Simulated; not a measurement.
# GaH7O2Si2: one molecule under many settings, part 2 of 2

Gaussian basis; the settings change from run to run. The steps go on from the part before.

### 9 SVWN5/def2-TZVPP

Options: multiplicity 3, atoms shaken by 0.03 Å.

in.yaml reads:

```yaml
crystal:
  periodic: [false, false, false]
  atoms:
    - {symbol: Si, position_ang: [-1.803556, 0.216386, 1.124654]}
    - {symbol: O, position_ang: [-0.871161, -1.106672, 1.102381]}
    - {symbol: Ga, position_ang: [0.657332, -1.780942, 0.488575]}
    - {symbol: O, position_ang: [1.523129, -0.687399, -0.606326]}
    - {symbol: Si, position_ang: [1.432587, 0.803827, -1.352775]}
    - {symbol: H, position_ang: [-0.933526, 1.427689, 1.146747]}
    - {symbol: H, position_ang: [-2.681174, 0.265603, -0.085474]}
    - {symbol: H, position_ang: [-2.652222, 0.305990, 2.388966]}
    - {symbol: H, position_ang: [1.172440, -3.177535, 0.895474]}
    - {symbol: H, position_ang: [1.921194, 1.820849, -0.542359]}
    - {symbol: H, position_ang: [2.194311, 0.690737, -2.691358]}
    - {symbol: H, position_ang: [0.011851, 1.026601, -1.684270]}
basis:
  gaussian: {orbitals: def2-TZVPP}
magnetization: {spin_polarized: true, initial_magnetization: 2}
hamiltonian: {xc: {name: SVWN5}}
output: {forces: true}
```

Run with:

```console
dft run in.yaml --threads 4 --pin off --events-out ev --progress --plain --max-ram 10444MiB
```

The program printed:

```text
Functional definition: SVWN5
  name "SVWN5"
  cite "Dirac, Proc. Camb. Phil. Soc. 26, 376 (1930) doi:10.1017/S0305004100016108"
  cite "Slater, Phys. Rev. 81, 385 (1951) doi:10.1103/PhysRev.81.385"
  cite "Vosko, Wilk & Nusair, Can. J. Phys. 58, 1200 (1980) doi:10.1139/p80-159"
  exchange = slater_x
  correlation = vwn5_c
1659 factors; their error is unknown
mean field evaluation 1: about -72149.8331 eV, gradient 7.1e1 eV
mean field evaluation 2: about -71977.8825 eV, gradient 1.9e2 eV
mean field evaluation 4: about -72150.4852 eV, gradient 5.1e1 eV
mean field evaluation 8: about -72165.8810 eV, gradient 7.5e0 eV
mean field evaluation 16: about -72166.3227 eV, gradient 1.7e-1 eV
mean field evaluation 32: about -72166.2789 eV, gradient 5.4e-5 eV
mean field evaluation 64: about -72160.9041 eV, gradient 1.5e1 eV
mean field evaluation 96: about -72165.6952 eV, gradient 1.7e-1 eV
mean field -72166.27893099 eV, -2652.0618346532 hartree, gradient 5.9e-6 eV, S^2 2.001776; 10 other end points of the search recorded, 0 dependent functions left out
the calculation of the forces begins
reference -72166.27898218 eV, -2652.0618365344 hartree; 42, 40 occupied and 250, 252 virtual orbitals, 1659 factors
Total energy: -72166.27898218 eV, -2652.0618365344 hartree
Atom 0 at    -1.803556     0.216386     1.124654 Å, force    -0.617332     0.228351    -0.490566 eV/Å
Atom 1 at    -0.871161    -1.106672     1.102381 Å, force    -0.767647     0.057976     0.793783 eV/Å
Atom 2 at     0.657332    -1.780942     0.488575 Å, force     0.059232    -0.997841    -0.008394 eV/Å
Atom 3 at     1.523129    -0.687399    -0.606326 Å, force     0.710234     1.372335    -1.185629 eV/Å
Atom 4 at     1.432587     0.803827    -1.352775 Å, force     0.142482    -2.031360    -0.851944 eV/Å
Atom 5 at    -0.933526     1.427689     1.146747 Å, force     0.266827     0.342381     0.093179 eV/Å
Atom 6 at    -2.681174     0.265603    -0.085474 Å, force    -0.083160     0.019380     0.128933 eV/Å
Atom 7 at    -2.652222     0.305990     2.388966 Å, force     0.199252    -0.072023    -0.115864 eV/Å
Atom 8 at     1.172440    -3.177535     0.895474 Å, force     0.282233    -0.576910     0.299836 eV/Å
Atom 9 at     1.921194     1.820849    -0.542359 Å, force     0.820655     1.606615     1.142767 eV/Å
Atom 10 at     2.194311     0.690737    -2.691358 Å, force    -0.294954     0.009754     0.402888 eV/Å
Atom 11 at     0.011851     1.026601    -1.684270 Å, force    -0.717821     0.041340    -0.208987 eV/Å
Dipole moment:    -0.041368     0.175285     0.022820 e Å
```

Wall time 20 s (4 threads of Arm Neoverse V1, shared host); peak memory 0.75 GiB.

Largest force 2.207 eV/Å, dipole 0.87 D, ⟨S²⟩ 2.002.

### 10 PBE/def2-TZVPD

Set apart from the defaults: charge +1, multiplicity 2, D3(BJ) with three-body dispersion.

in.yaml reads:

```yaml
crystal:
  periodic: [false, false, false]
  atoms:
    - {symbol: Si, position_ang: [-1.781611, 0.249678, 1.103739]}
    - {symbol: O, position_ang: [-0.885652, -1.115414, 1.086968]}
    - {symbol: Ga, position_ang: [0.647539, -1.751539, 0.466688]}
    - {symbol: O, position_ang: [1.548543, -0.672394, -0.612490]}
    - {symbol: Si, position_ang: [1.407118, 0.764818, -1.374613]}
    - {symbol: H, position_ang: [-0.914096, 1.461678, 1.110936]}
    - {symbol: H, position_ang: [-2.666782, 0.312396, -0.090358]}
    - {symbol: H, position_ang: [-2.621742, 0.257257, 2.329704]}
    - {symbol: H, position_ang: [1.163672, -3.150967, 0.840734]}
    - {symbol: H, position_ang: [1.925854, 1.864843, -0.517936]}
    - {symbol: H, position_ang: [2.192668, 0.720774, -2.635407]}
    - {symbol: H, position_ang: [-0.015513, 1.058870, -1.707956]}
basis:
  gaussian: {orbitals: def2-TZVPD}
total_charge: 1
magnetization: {spin_polarized: true, initial_magnetization: 1}
hamiltonian: {xc: {name: PBE}, dispersion: d3bjatm}
output: {forces: true}
```

Launched as before.

The program printed:

```text
Functional definition: PBE
  name "PBE"
  cite "Perdew, Burke & Ernzerhof, Phys. Rev. Lett. 77, 3865 (1996) doi:10.1103/PhysRevLett.77.3865"
  parent pbe
  parameter kappa = 0.804
  parameter beta = 0.06672455060314922
  exchange = pbe_x(kappa = kappa, mu = beta*pi^2/3)
  correlation = pbe_c(beta = beta)
1651 factors; their error is unknown
mean field evaluation 1: about -72283.1626 eV, gradient 9.5e1 eV
mean field evaluation 2: about -71939.9220 eV, gradient 2.3e2 eV
mean field evaluation 4: about -72311.8081 eV, gradient 2.7e1 eV
mean field evaluation 8: about -72315.7879 eV, gradient 8.9e0 eV
mean field evaluation 16: about -72316.6070 eV, gradient 1.4e0 eV
mean field evaluation 32: about -72316.5869 eV, gradient 2.4e-6 eV
mean field evaluation 64: about -72316.1902 eV, gradient 3.1e-1 eV
mean field -72316.58692970 eV, -2657.5855517235 hartree, gradient 2.4e-6 eV, S^2 0.752999; 8 other end points of the search recorded, 0 dependent functions left out
the calculation of the forces begins
reference -72316.58699022 eV, -2657.5855539475 hartree; 41, 40 occupied and 242, 243 virtual orbitals, 1651 factors
Total energy: -72316.85069646 eV, -2657.5952449730 hartree
Atom 0 at    -1.781611     0.249678     1.103739 Å, force    -0.549215     0.401668    -0.880770 eV/Å
Atom 1 at    -0.885652    -1.115414     1.086968 Å, force    -0.257524     0.350062     0.208039 eV/Å
Atom 2 at     0.647539    -1.751539     0.466688 Å, force     0.673290    -1.813722     0.481676 eV/Å
Atom 3 at     1.548543    -0.672394    -0.612490 Å, force    -0.019418     0.275511    -0.373180 eV/Å
Atom 4 at     1.407118     0.764818    -1.374613 Å, force     0.206348     1.036613     0.528594 eV/Å
Atom 5 at    -0.914096     1.461678     1.110936 Å, force     0.352134     0.202273     0.237162 eV/Å
Atom 6 at    -2.666782     0.312396    -0.090358 Å, force    -0.114169    -0.115814    -0.025119 eV/Å
Atom 7 at    -2.621742     0.257257     2.329704 Å, force    -0.177234    -0.019195     0.526270 eV/Å
Atom 8 at     1.163672    -3.150967     0.840734 Å, force    -0.010284     0.026908    -0.006547 eV/Å
Atom 9 at     1.925854     1.864843    -0.517936 Å, force     0.125969    -0.010881     0.033443 eV/Å
Atom 10 at     2.192668     0.720774    -2.635407 Å, force     0.180929    -0.152667    -0.500587 eV/Å
Atom 11 at    -0.015513     1.058870    -1.707956 Å, force    -0.410825    -0.180756    -0.228980 eV/Å
Dipole moment:    -0.165550     0.405731    -0.107111 e Å
```

It took 46 s on 4 threads of Arm Neoverse V1, shared host; peak memory 1.3 GiB.

Largest force 1.994 eV/Å, ⟨S²⟩ 0.753.

### 11 All runs side by side

```tsv
level	charge	multiplicity	geometry	functions	energy (eV)	time
revPBE0/cc-pVTZ-DK	-1	2	relaxed	269	-72891.894	34 s
BLYP/aug-pcseg-2	-1	2	relaxed	412	-72349.952	3.2 min
B97/STO-3G	1	2	scaled	53	-71478.334	12 s
B2PLYP/def2-SVPD	0	1	shaken	188	-72306.898	18 s
r2SCAN50/cc-pVTZ-DK	1	2	relaxed	269	-72881.989	5.5 min
B3LYP5/def2-SVPD	0	1	relaxed	188	-72323.829	4.4 s
wB97M-V/def2-TZVP	1	2	relaxed, point charge	226	-72328.834	3.5 min
SVWN5/def2-TZVPP	0	3	shaken	292	-72166.279	20 s
PBE/def2-TZVPD	1	2	relaxed	283	-72316.851	46 s
```

### 12 Results

The summary covers parts 1 to 2.

| quantity | value |
| --- | --- |
| runs | 9 |
| quickest | B3LYP5/def2-SVPD, 4.4 s |
| slowest | r2SCAN50/cc-pVTZ-DK, 5.5 min |

**Reading.** The runs differ in state or geometry as well as level, so their energies can't be set against each other. r2SCAN50/cc-pVTZ-DK took 76 times as long as B3LYP5/def2-SVPD. The jobs differ in tasks and options as well as level.
